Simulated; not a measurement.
# MnHg: a relaxation

Aim: a sound relaxation of MnHg. The structure is shown as the input types it.

Method: DFT, PBE, PAW with the program's default frozen-core files, scalar-relativistic.

## 1. The system as given

It takes space group P4/mmm (No. 123, tetragonal). Conventional cell: a = 1.740 Å, b = 1.740 Å, c = 1.753 Å, α = 90.00°, β = 90.00°, γ = 90.00°. Mn (site symmetry 4/mmm) is surrounded by 8 Hg at 1.51 Å. Hg (site symmetry 4/mmm) is surrounded by 8 Mn at 1.51 Å.

As a file:

```
Mn Hg
1.0
     1.73993    0.00000    0.00000
     0.00000    1.73993    0.00000
     0.00000    0.00000    1.75316
Mn Hg
1 1
Direct
  0.50000 0.50000 0.50000
  0.00000 0.00000 0.00000
```

## 2. Running it

input.yaml

```yaml
crystal:
  lattice:
    - [1.73993398, 0.0, 0.0]
    - [0.0, 1.73993398, 0.0]
    - [0.0, 0.0, 1.7531634]
  atoms:
    - { symbol: Mn, position: [0.5, 0.5, 0.5], spin: 4.0 }
    - { symbol: Hg, position: [0.0, 0.0, 0.0] }
magnetization:
  spin_polarized: true
kpoints:
  mp_grid: { grid: [13, 13, 12] }
scf:
  occupations: { method: fermi_dirac, width: 0.05 }
  max_iter: 60
hamiltonian:
  xc: pbe
  pseudopotentials: { kind: paw }
output:
  forces: true
  stress: true
relax:
  f_tol: 0.005
  max_steps: 50
  cell: {}
```

Run with:

```console
$ dft run input.yaml --threads 1 --pin off --max-ram 3072MiB --backend cpu --events-out ev --progress --plain --runs-dir out
```

Output:

```text
The last accepted step is kept in <dir> (removed where the run ends without a failure and the disk answers)
Engine: dft
Pseudopotentials: kind: paw
Pseudopotential: Mn, paw, valence charge 15, recommended cutoff 420 eV (normal)
Pseudopotential: Hg, paw, valence charge 20, recommended cutoff 420 eV (normal)
Functional definition: PBE
  parameter kappa = 0.804
  parameter beta = 0.06672455060314922
  exchange = pbe_x(kappa = kappa, mu = beta*pi^2/3)
  correlation = pbe_c(beta = beta)
Crystal: 2 atoms, lattice volume = 5.307 Å³
Basis set: ecut = 420 eV, 93 PW (Γ), exchange–correlation on 24×24×24 points (8 copies of the dense FFT grid, shifted against one another)
Bands: 24, of which v1, the nominal top of the filled ones, is band 18 counted from 1 (17 counted from 0)
Symmetry: 16 space group operations
Space group: P4/mmm (ITA 123), of the structure as read, at distance tolerance 1.7e-5 Å
Magnetic group: BNS 123.339 (UNI 999), of the structure as read, at distance tolerance 1.7e-5 Å
k-points: 196 of 2028
Non-local potential: Mn, projectors of the file, l = 0: 3, l = 1: 2, l = 2: 3, l = 3: 1
Non-local potential: Hg, projectors of the file, l = 0: 3, l = 1: 2, l = 2: 2, l = 3: 1
PAW form: soft (Blöchl's): semilocal exchange-correlation on the pseudo side does not see the compensation charge
PAW one-centre angular grid: Mn, 590 points (default); XC on 64 Gauss nodes
PAW one-centre angular grid: Hg, 590 points (default); XC on 64 Gauss nodes
Initial density: superposition of atomic densities (chi_scale 0.1, normalization cell)
Starting moments: Σ|m| = 4 μB on 1 of 2 sites
Initial wavefunctions: pseudopotential atomic-orbital guess
Functional: x = pbe(κ = 0.804, μ = 0.2195149727645171), c = pbe(β = 0.06672455060314922)
SCF iter   1: F=—  HF=-17229.460369 eV  |F-HF|=—  |Δ(HF+E_count)|=         —  Δρ=8.88e-1 (↑3.81e-1 ↓8.88e-1)  dr2=1.67e1  dr2_m=1.23e1  M=0.725 μB ∫|m|=0.725 μB  β_m=0.30  ethr=3.10e-3  ⟨swp⟩=7.0  Hψ=49277  notcnv=0
Mixer restart at iter 1: flushing history
preconditioner: auto → none  [metal: Δε(μ)=0.043 eV  Ē_g=47.865 eV  σ=0.050 eV  W_gap=0.21  n_scr=6 (ndim 8)  ℏωp=70.3 eV  f_vac=0.000  D(μ)=0.51/eV (n_scr^D=6)  sad-step TF]
SCF iter   2: F=—  HF=-17305.754817 eV  |F-HF|=—  |Δ(HF+E_count)|=    7.63e1  Δρ=6.85e-1 (↑2.80e-1 ↓6.85e-1)  dr2=9.69e0  dr2_m=7.56e0  M=0.532 μB ∫|m|=0.532 μB  β_m=0.63  ethr=3.10e-3  ⟨swp⟩=4.2  Hψ=27118  notcnv=0  defer=606
SCF iter   3: F=—  HF=-17452.785336 eV  |F-HF|=—  |Δ(HF+E_count)|=    1.47e2  Δρ=8.30e-2 (↑5.02e-2 ↓8.30e-2)  dr2=1.41e-1  dr2_m=1.33e-1  M=0.187 μB ∫|m|=0.187 μB  β_m=0.74  ethr=3.10e-3  ⟨swp⟩=5.4  Hψ=29926  notcnv=0  defer=620
SCF iter   4: F=—  HF=-17470.587355 eV  |F-HF|=—  |Δ(HF+E_count)|=         —  Δρ=1.05e-1 (↑4.36e-2 ↓1.05e-1)  dr2=5.34e-1  dr2_m=8.70e-2  M=0.004 μB ∫|m|=0.009 μB  β_m=0.74  ethr=4.04e-4  ⟨swp⟩=3.9  Hψ=22199  notcnv=0  defer=653
Mixer restart at iter 4: flushing history
SCF iter   5: F=—  HF=-17473.834262 eV  |F-HF|=—  |Δ(HF+E_count)|=    3.25e0  Δρ=5.58e-2 (↑5.58e-2 ↓3.63e-2)  dr2=2.42e-1  dr2_m=6.94e-3  M=0.001 μB ∫|m|=0.003 μB  β_m=0.62  ethr=4.04e-4  ⟨swp⟩=4.7  Hψ=24637  notcnv=0  defer=650
SCF iter   6: F=—  HF=-17473.997040 eV  |F-HF|=—  |Δ(HF+E_count)|=   1.63e-1  Δρ=2.11e-2 (↑8.65e-3 ↓2.11e-2)  dr2=1.89e-2  dr2_m=3.72e-3  M=0.001 μB ∫|m|=0.002 μB  β_m=0.67  ethr=4.04e-4  ⟨swp⟩=3.7  Hψ=20898  notcnv=0  defer=658
SCF iter   7: F=—  HF=-17474.577578 eV  |F-HF|=—  |Δ(HF+E_count)|=   5.81e-1  Δρ=6.42e-3 (↑3.90e-3 ↓6.42e-3)  dr2=2.67e-3  dr2_m=1.42e-4  M=0.000 μB ∫|m|=0.001 μB  β_m=0.84  ethr=5.40e-5  ⟨swp⟩=2.7  Hψ=15848  notcnv=0  defer=662
SCF iter   8: F=—  HF=-17474.688717 eV  |F-HF|=—  |Δ(HF+E_count)|=   1.11e-1  Δρ=1.36e-3 (↑1.10e-3 ↓1.36e-3)  dr2=1.37e-4  dr2_m=1.26e-6  M=0.000 μB ∫|m|=0.000 μB  β_m=0.82  ethr=7.62e-6  ⟨swp⟩=2.6  Hψ=18287  notcnv=0  defer=662
SCF iter   9: F=—  HF=-17474.696947 eV  |F-HF|=—  |Δ(HF+E_count)|=   8.23e-3  Δρ=8.87e-5 (↑8.70e-5 ↓8.87e-5)  dr2=2.41e-7  dr2_m=1.00e-7  M=-0.000 μB ∫|m|=0.000 μB  β_m=0.91  ethr=3.93e-7  ⟨swp⟩=3.1  Hψ=18167  notcnv=0  defer=661
SCF iter  10: F=—  HF=-17474.696964 eV  |F-HF|=—  |Δ(HF+E_count)|=   1.75e-5  Δρ=6.98e-5 (↑6.98e-5 ↓6.19e-5)  dr2=3.36e-7  dr2_m=1.28e-9  M=-0.000 μB ∫|m|=0.000 μB  β_m=0.79  ethr=6.90e-10  ⟨swp⟩=3.8  Hψ=24232  notcnv=0  defer=661
SCF iter  11: F=—  HF=-17474.696964 eV  |F-HF|=—  |Δ(HF+E_count)|=   4.09e-7  Δρ=1.84e-5 (↑1.84e-5 ↓1.65e-5)  dr2=2.49e-8  dr2_m=6.95e-11  M=-0.000 μB ∫|m|=0.000 μB  β_m=0.90  ethr=6.90e-10  ⟨swp⟩=2.0  Hψ=15550  notcnv=0  defer=661
SCF iter  12: F=—  HF=-17474.696964 eV  |F-HF|=—  |Δ(HF+E_count)|=   1.29e-7  Δρ=2.19e-6 (↑1.96e-6 ↓2.19e-6)  dr2=5.03e-10  dr2_m=1.53e-12  M=-0.000 μB ∫|m|=0.000 μB  β_m=0.87  ethr=7.11e-11  ⟨swp⟩=2.9  Hψ=16735  notcnv=0  defer=661
SCF iter  13: F=-17474.696964 eV  HF=-17474.696964 eV  |F-HF|=5.82e-11  |Δ(HF+E_count)|=   1.56e-8  Δρ=6.85e-7 (↑6.42e-7 ↓6.85e-7)  dr2=4.99e-11  dr2_m=4.34e-14  M=-0.000 μB ∫|m|=0.000 μB  ethr=1.44e-12  ⟨swp⟩=2.9  Hψ=36666  notcnv=0
WARN: the starting moments were not kept: the SCF closed with an absolute magnetisation of 3.1e-8 μB, where they sum to 4 μB in size (1 site). That is at most 0.1 of that sum. Measured as dr2_m measures the in/out step, that magnetisation stands 1.6e-15 eV from none, at or under the dr2_threshold of 1.0e-7 eV: it is no larger than a step whose dr2_m would equal this threshold. The system may hold no moment; this SCF shows only that its start led to no more than that. To try another start: raise the starting moments (crystal.atoms[].spin, magnetization.per_species, magnetization.initial_magnetization, or on a non-collinear deck that types none of these the spinor_matrix: blocks that start its atoms; where the total moment is fixed, keep their sum and leave initial_magnetization as it is; typed ones take the place of any that the run laid by itself, positive ones on a crystal's lanthanoids without a Hubbard term where scf.initial_density.shell_occupations: [] is typed) or, if the notice of its spin-set hold's release reads "site moments contracting" or "site moments show no strong build", lengthen the hold (scf.mixing.spin_hold: { on: { confirm: 4 } }). Each may lead to a state that holds a moment. A second SCF, from the converged charge density, with the starting moments and any scf.initial_density.shell_occupations laid on it anew, would have followed, and was not run: the deck does not ask for one (magnetization.retry_lost_moments is false, the default). To let it run, set magnetization.retry_lost_moments: true and run the deck again, where that key's refused combinations let it; where memory then withholds it, that run's warning says so.
SCF 1 converged in 13 iterations: F = -17474.696964 eV  dr2 = 4.99e-11
relax step   1: F+E_penalty+E_count = -17474.69696390 eV  Δ(F+E_penalty+E_count) = +0.000e0 eV  max|allowed force component| = 1.262e-29 eV/Å  Δτ_max = 0.0000 Å  P = +13377.650 GPa  Ω = 5.307 Å³  (13 SCF iters, dr2 threshold 1.00e-7 eV, accepted)
[... from here on, the SCF cycles and remarks between the steps are left out, and one step in 2 is shown ...]
relax step   2: F+E_penalty+E_count = -17531.31785328 eV  Δ(F+E_penalty+E_count) = -5.662e1 eV  max|allowed force component| = 7.889e-30 eV/Å  Δτ_max = 0.0000 Å  P = +9404.079 GPa  Ω = 6.120 Å³  energy of the carried Pulay correction = -3.128e-1 eV  (8 SCF iters, dr2 threshold 2.00e-7 eV, accepted)
relax step   4: F+E_penalty+E_count = -17609.09954834 eV  Δ(F+E_penalty+E_count) = -3.400e1 eV  max|allowed force component| = 3.155e-30 eV/Å  Δτ_max = 0.0000 Å  P = +4693.700 GPa  Ω = 7.990 Å³  energy of the carried Pulay correction = -8.582e-1 eV  (9 SCF iters, dr2 threshold 2.00e-7 eV, accepted)
relax step   6: F+E_penalty+E_count = -17654.76063804 eV  Δ(F+E_penalty+E_count) = -1.923e1 eV  max|allowed force component| = 3.155e-30 eV/Å  Δτ_max = 0.0000 Å  P = +2205.038 GPa  Ω = 10.234 Å³  energy of the carried Pulay correction = -1.316e0 eV  (10 SCF iters, dr2 threshold 2.00e-7 eV, accepted)
relax step   8: F+E_penalty+E_count = -17677.18606145 eV  Δ(F+E_penalty+E_count) = -8.769e0 eV  max|allowed force component| = 3.944e-31 eV/Å  Δτ_max = 0.0000 Å  P = +723.369 GPa  Ω = 12.858 Å³  energy of the carried Pulay correction = -1.698e0 eV  (10 SCF iters, dr2 threshold 2.00e-7 eV, accepted)
relax step  10: F+E_penalty+E_count = -17681.19792073 eV  Δ(F+E_penalty+E_count) = -2.091e-1 eV  max|allowed force component| = 9.861e-30 eV/Å  Δτ_max = 0.0000 Å  P = -0.545 GPa  Ω = 14.826 Å³  energy of the carried Pulay correction = -1.916e0 eV  (9 SCF iters, dr2 threshold 2.00e-7 eV, accepted)
relax step  12: F+E_penalty+E_count = -17681.19837160 eV  Δ(F+E_penalty+E_count) = -2.901e-4 eV  max|allowed force component| = 3.155e-30 eV/Å  Δτ_max = 0.0000 Å  P = +0.001 GPa  Ω = 14.824 Å³  energy of the carried Pulay correction = -1.916e0 eV  (6 SCF iters, dr2 threshold 2.00e-7 eV, accepted)
relax step  14: F+E_penalty+E_count = -17699.06900357 eV  Δ(F+E_penalty+E_count) = -5.564e0 eV  max|allowed force component| = 3.550e-30 eV/Å  Δτ_max = 0.0000 Å  P = +459.383 GPa  Ω = 16.416 Å³  energy of the carried Pulay correction = -3.936e-3 eV  (9 SCF iters, dr2 threshold 2.00e-7 eV, accepted)
relax step  16: F+E_penalty+E_count = -17705.88486293 eV  Δ(F+E_penalty+E_count) = -2.811e0 eV  max|allowed force component| = 5.916e-30 eV/Å  Δτ_max = 0.0000 Å  P = +198.221 GPa  Ω = 19.932 Å³  energy of the carried Pulay correction = -1.644e-2 eV  (13 SCF iters, dr2 threshold 2.00e-7 eV, accepted)
relax step  18: F+E_penalty+E_count = -17709.06914366 eV  Δ(F+E_penalty+E_count) = -1.275e0 eV  max|allowed force component| = 2.311e-28 eV/Å  Δτ_max = 0.0000 Å  P = +75.559 GPa  Ω = 23.997 Å³  energy of the carried Pulay correction = -2.833e-2 eV  (10 SCF iters, dr2 threshold 2.00e-7 eV, accepted)
relax step  20: F+E_penalty+E_count = -17709.86419757 eV  Δ(F+E_penalty+E_count) = -1.262e-1 eV  max|allowed force component| = 1.972e-31 eV/Å  Δτ_max = 0.0000 Å  P = +2.235 GPa  Ω = 27.541 Å³  energy of the carried Pulay correction = -3.625e-2 eV  (8 SCF iters, dr2 threshold 2.00e-7 eV, accepted)
relax step  22: F+E_penalty+E_count = -17709.86511295 eV  Δ(F+E_penalty+E_count) = -2.168e-4 eV  max|allowed force component| = 1.913e-29 eV/Å  Δτ_max = 0.0000 Å  P = +0.031 GPa  Ω = 27.663 Å³  energy of the carried Pulay correction = -3.649e-2 eV  (8 SCF iters, dr2 threshold 2.00e-7 eV, accepted)
relax step  24: F+E_penalty+E_count = -17709.86517862 eV  Δ(F+E_penalty+E_count) = -4.269e-6 eV  max|allowed force component| = 2.928e-28 eV/Å  Δτ_max = 0.0000 Å  P = +0.001 GPa  Ω = 27.665 Å³  energy of the carried Pulay correction = -3.650e-2 eV  (5 SCF iters, dr2 threshold 1.72e-7 eV, accepted)
relax step  26: F+E_penalty+E_count = -17711.19508581 eV  Δ(F+E_penalty+E_count) = -4.566e-1 eV  max|allowed force component| = 6.903e-30 eV/Å  Δτ_max = 0.0000 Å  P = +23.812 GPa  Ω = 29.993 Å³  energy of the carried Pulay correction = -1.724e-3 eV  (9 SCF iters, dr2 threshold 2.00e-7 eV, accepted)
relax step  28: F+E_penalty+E_count = -17711.57867139 eV  Δ(F+E_penalty+E_count) = -1.164e-1 eV  max|allowed force component| = 2.603e-29 eV/Å  Δτ_max = 0.0000 Å  P = +3.014 GPa  Ω = 35.156 Å³  energy of the carried Pulay correction = -7.424e-3 eV  (9 SCF iters, dr2 threshold 2.00e-7 eV, accepted)
relax step  30: F+E_penalty+E_count = -17711.58854437 eV  Δ(F+E_penalty+E_count) = -8.078e-5 eV  max|allowed force component| = 1.972e-31 eV/Å  Δτ_max = 0.0000 Å  P = -0.002 GPa  Ω = 36.357 Å³  energy of the carried Pulay correction = -8.594e-3 eV  (6 SCF iters, dr2 threshold 2.00e-7 eV, accepted)
relax step  32: F+E_penalty+E_count = -17711.58866672 eV  Δ(F+E_penalty+E_count) = -4.801e-6 eV  max|allowed force component| = 1.972e-31 eV/Å  Δτ_max = 0.0000 Å  P = -0.003 GPa  Ω = 36.353 Å³  energy of the carried Pulay correction = -8.590e-3 eV  (8 SCF iters, dr2 threshold 6.30e-9 eV, accepted)
relax step  34: F+E_penalty+E_count = -17711.60282929 eV  Δ(F+E_penalty+E_count) = -7.149e-4 eV  max|allowed force component| = 1.972e-31 eV/Å  Δτ_max = 0.0000 Å  P = +0.066 GPa  Ω = 36.677 Å³  energy of the carried Pulay correction = -1.341e-4 eV  (8 SCF iters, dr2 threshold 2.00e-7 eV, accepted)
relax step  36: F+E_penalty+E_count = -17711.60283068 eV  Δ(F+E_penalty+E_count) = -5.232e-7 eV  max|allowed force component| = 1.972e-31 eV/Å  Δτ_max = 0.0000 Å  P = -0.004 GPa  Ω = 36.711 Å³  energy of the carried Pulay correction = -1.486e-4 eV  (9 SCF iters, accepted)
relax step  37: F+E_penalty+E_count = -17711.60297602 eV  Δ(F+E_penalty+E_count) = -1.453e-4 eV  max|allowed force component| = 6.114e-30 eV/Å  Δτ_max = 0.0000 Å  P = -0.010 GPa  Ω = 36.711 Å³  stress off target by 1.22e-2 GPa  SCF on the basis re-selected at this cell (its energy is not comparable with the rows above)  (8 SCF iters)
[... 1 line left out ...]
SCF converged after 8 iterations
Magnetization: -3.9340 μB (15.5330 up, 19.4670 down)
Absolute magnetization: 4.1879 μB (∫|ρ↑−ρ↓|, with the PAW one-centre terms)
Spin contamination: 0.1412 ħ² per cell (⟨S²⟩ above its minimum at these occupations)
Per-site moments (μB) at R_I (Å): [(-3.9036230471305373, 1.1872939903532658), (0.025434235919653, 1.1872939903532658)]
Free energy (F): -17711.602976 eV
Harris-Foulkes:  -17711.602976 eV  (|F-HF|=3.64e-12)
Internal energy: -17711.590530 eV  (E = F + TS)
E sigma→0 (E₀):  -17711.596753 eV
Entropy (-TS):   -0.012446 eV (-6.223 meV/atom)
Fermi energy:    16.110374 eV
--- Per-component energies (eV) ---
  E_band       = -600.579349
  E_kinetic    = 904.255154
  E_local      = -4269.340457  (includes V_loc(G=0)·N_el)
  E_nonlocal   = 320.656763
  E_hartree    = 1798.263711
  E_xc         = -332.728623
  E_vxc        = -406.018442  (∫ρ·V_xc dr)
  E_paw        = -11248.775049  (= ΣΔE_a)
  E_vpaw       = -746.660735  (= ΣTr[D̂ρ^β])
  E_aug_tail   = 0.000949  (compensation charges beyond the density's cutoff)
  E_ewald      = -4883.922979
  E_smearing   = -0.012446  (= −TS)
  E_closure    = 0.000000  (closes the sum)
  Σ components = -17711.602976   (vs F -17711.602976, Δ=0.00e0)
--- Forces (eV/Å), atoms counted from 1 ---
  atom   1  Mn     0.00000000    -0.00000000     0.00000000
  atom   2  Hg     0.00000000    -0.00000000     0.00000000
  max |Σ_I F_I| component: 1.30e-29 eV/Å
--- Stress (GPa, compression-positive) ---
       -0.009096       0.000000       0.000000
        0.000000      -0.009096       0.000000
        0.000000       0.000000      -0.012235
  P = ⅓ Tr σ = -0.0101 GPa (-0.101 kbar)
--- Relaxed structure (33 steps of the walk, 33 accepted, 4 SCFs on fresh bases) ---
  F+E_penalty+E_count = -17711.60297602 eV   max|allowed force component| = 6.114e-30 eV/Å   (the final SCF, on the basis selected at the relaxed cell)
  cell:  # Å, volume = 36.7106 Å³
    - [3.3327001921161323, -5.168887939460036e-33, 0.0]
    - [-4.3764451891595435e-33, 3.3327001921161323, 0.0]
    - [0.0, 0.0, 3.3052075167060218]
  atoms:
    - { symbol: Mn, position: [0.5, 0.5, 0.5] }
    - { symbol: Hg, position: [3.8603591895042734e-35, 1.2718907120068967e-36, 0.0] }
```

Wall time 8.3 min (1 thread of Intel Xeon Platinum 8259CL at 2.50GHz (Skylake/Cascade Lake), shared host); peak memory 0.62 GiB.

## 3. Can this be trusted?

The run converged and reported no error, with warnings (cell relax basis refresh, seeded moment not kept). Its log warns: «the starting moments were not kept: the SCF closed with an absolute magnetisation of 3.1e-8 μB, where they sum to 4 μB in size (1 site). That is at most 0.1 of that sum ...»

A unit slip has squeezed all distances to about half. The shortest distance in the input is 1.51 Å, between atoms 1 (Mn) and 2 (Hg).

Remedy: give the lengths in the unit that the input reads.

## 4. Second run, to compare

Other changes include scf.max_iter.

Changes to input.yaml since step 2:

```diff
@@ -2,5 +2,5 @@
   lattice:
-    - [1.73993398, 0.0, 0.0]
-    - [0.0, 1.73993398, 0.0]
-    - [0.0, 0.0, 1.7531634]
+    - [3.288, 0.0, 0.0]
+    - [0.0, 3.288, 0.0]
+    - [0.0, 0.0, 3.313]
   atoms:
@@ -14,3 +14,2 @@
   occupations: { method: fermi_dirac, width: 0.05 }
-  max_iter: 60
 hamiltonian:
```

Run with:

```console
$ dft run input.yaml --threads 1 --pin off --max-ram 3072MiB --backend cpu --events-out ev --progress --plain --runs-dir out
```

The main lines of its log:

```text
[...]
Basis set: ecut = 420 eV, 739 PW (Γ), exchange–correlation on 48×48×48 points (8 copies of the dense FFT grid, shifted against one another)
[...]
Magnetic group: BNS 123.339 (UNI 999), of the structure as read, at distance tolerance 3.3e-5 Å
k-points: 196 of 2028
[...]
SCF iter   1: F=—  HF=-17711.354504 eV  |F-HF|=—  |Δ(HF+E_count)|=         —  Δρ=3.77e-2 (↑3.77e-2 ↓2.87e-2)  dr2=1.94e0  dr2_m=5.32e-2  M=3.897 μB ∫|m|=4.069 μB  β_m=0.30  ethr=3.10e-3  ⟨swp⟩=4.7  Hψ=34496  notcnv=0
[...]
preconditioner: auto → Kerker (q_TF=auto, 2.718 Å⁻¹)  [metal: Δε(μ)=0.002 eV  Ē_g=9.940 eV  σ=0.050 eV  W_gap=0.01  n_scr=18 (ndim 8)  ℏωp=27.0 eV  f_vac=0.000  D(μ)=1.98/eV (n_scr^D=18)]
[...]
SCF iter   2: F=—  HF=-17711.511282 eV  |F-HF|=—  |Δ(HF+E_count)|=   1.57e-1  Δρ=2.29e-2 (↑2.29e-2 ↓1.94e-2)  dr2=9.21e-1  dr2_m=1.69e-2  M=3.877 μB ∫|m|=4.069 μB  β_m=0.55  ethr=3.10e-3  ⟨swp⟩=2.0  Hψ=14560  notcnv=0  defer=349
[...]
relax step   1: F+E_penalty+E_count = -17711.59734985 eV  Δ(F+E_penalty+E_count) = +0.000e0 eV  max|allowed force component| = 5.916e-31 eV/Å  Δτ_max = 0.0000 Å  P = +1.863 GPa  Ω = 35.817 Å³  (11 SCF iters, dr2 threshold 1.00e-7 eV, accepted)
[...]
relax step   2: F+E_penalty+E_count = -17711.60050366 eV  Δ(F+E_penalty+E_count) = -3.154e-3 eV  max|allowed force component| = 1.972e-31 eV/Å  Δτ_max = 0.0000 Å  P = -1.049 GPa  Ω = 37.240 Å³  energy of the carried Pulay correction = -5.673e-4 eV  (9 SCF iter
[...]
relax step   3: F+E_penalty+E_count = -17711.60248782 eV  Δ(F+E_penalty+E_count) = -1.984e-3 eV  max|allowed force component| = 2.288e-28 eV/Å  Δτ_max = 0.0000 Å  P = -0.017 GPa  Ω = 36.720 Å³  energy of the carried Pulay correction = -3.622e-4 eV  (7 SCF iter
[...]
relax step   4: F+E_penalty+E_count = -17711.60257131 eV  Δ(F+E_penalty+E_count) = -8.349e-5 eV  max|allowed force component| = 3.856e-29 eV/Å  Δτ_max = 0.0000 Å  P = +0.013 GPa  Ω = 36.702 Å³  energy of the carried Pulay correction = -3.552e-4 eV  (6 SCF iter
[...]
relax step   5: F+E_penalty+E_count = -17711.60262832 eV  Δ(F+E_penalty+E_count) = -5.701e-5 eV  max|allowed force component| = 3.293e-29 eV/Å  Δτ_max = 0.0000 Å  P = +0.016 GPa  Ω = 36.700 Å³  energy of the carried Pulay correction = -3.537e-4 eV  (6 SCF iter
[...]
SCF iter   7: F=—  HF=-17711.602974 eV  |F-HF|=—  |Δ(HF+E_count)|=   1.27e-9  Δρ=8.80e-8 (↑8.80e-8 ↓4.53e-8)  dr2=2.63e-12  dr2_m=7.28e-13  M=3.933 μB ∫|m|=4.184 μB  β_m=0.83  ethr=1.00e-12  ⟨swp⟩=1.0  Hψ=9454  notcnv=0
SCF iter   8: F=-17711.602974 eV  HF=-17711.602974 eV  |F-HF|=7.28e-12  |Δ(HF+E_count)|=    0.00e0  Δρ=1.82e-8 (↑1.55e-8 ↓1.82e-8)  dr2=3.14e-13  dr2_m=8.99e-15  M=3.933 μB ∫|m|=4.184 μB  ethr=1.00e-12  ⟨swp⟩=3.0  Hψ=34141  notcnv=0
[...]
relax step   6: F+E_penalty+E_count = -17711.60297414 eV  Δ(F+E_penalty+E_count) = -3.458e-4 eV  max|allowed force component| = 3.865e-29 eV/Å  Δτ_max = 0.0000 Å  P = +0.013 GPa  Ω = 36.700 Å³  stress off target by 3.20e-2 GPa  SCF on the basis re-selected at 
[...]
SCF converged after 8 iterations
Magnetization: 3.9334 μB (19.4667 up, 15.5333 down)
[...]
Free energy (F): -17711.602974 eV
[...]
E sigma→0 (E₀):  -17711.596749 eV
[...]
Fermi energy:    16.116008 eV
[...]
  P = ⅓ Tr σ = 0.0128 GPa (0.128 kbar)
--- Relaxed structure (5 steps of the walk, 5 accepted, 1 SCFs on fresh bases) ---
[...]
```

It took 1.7 min on 1 thread of Intel Xeon Platinum 8259CL at 2.50GHz (Skylake/Cascade Lake), shared host; peak memory 0.59 GiB.

| run | ending | energy change | pressure (GPa) | abs. moment (μB) | force (eV/Å) | cycles | time |
| --- | --- | --- | --- | --- | --- | --- | --- |
| first try | converged | 0.0 meV/atom | 0.0 | 4.19 | 0.00 | 340 | 8.3 min |
| second try | converged | 0 | 0.0 | 4.19 | 0.00 | 47 | 1.7 min |

## 5. Summary of results

| quantity | value |
| --- | --- |
| first try | converged |
| setting under test | structure |
| second try | converged |
| energy (zero set by the potentials) | -17711.6030 eV |
| pressure | 0.01 GPa |
| absolute moment | 4.19 μB |
| largest force | 0.000 eV/Å |

In words: Both runs end at the same energy: the doubtful setting did not spoil the result here, but it cost 340 cycles against 47.
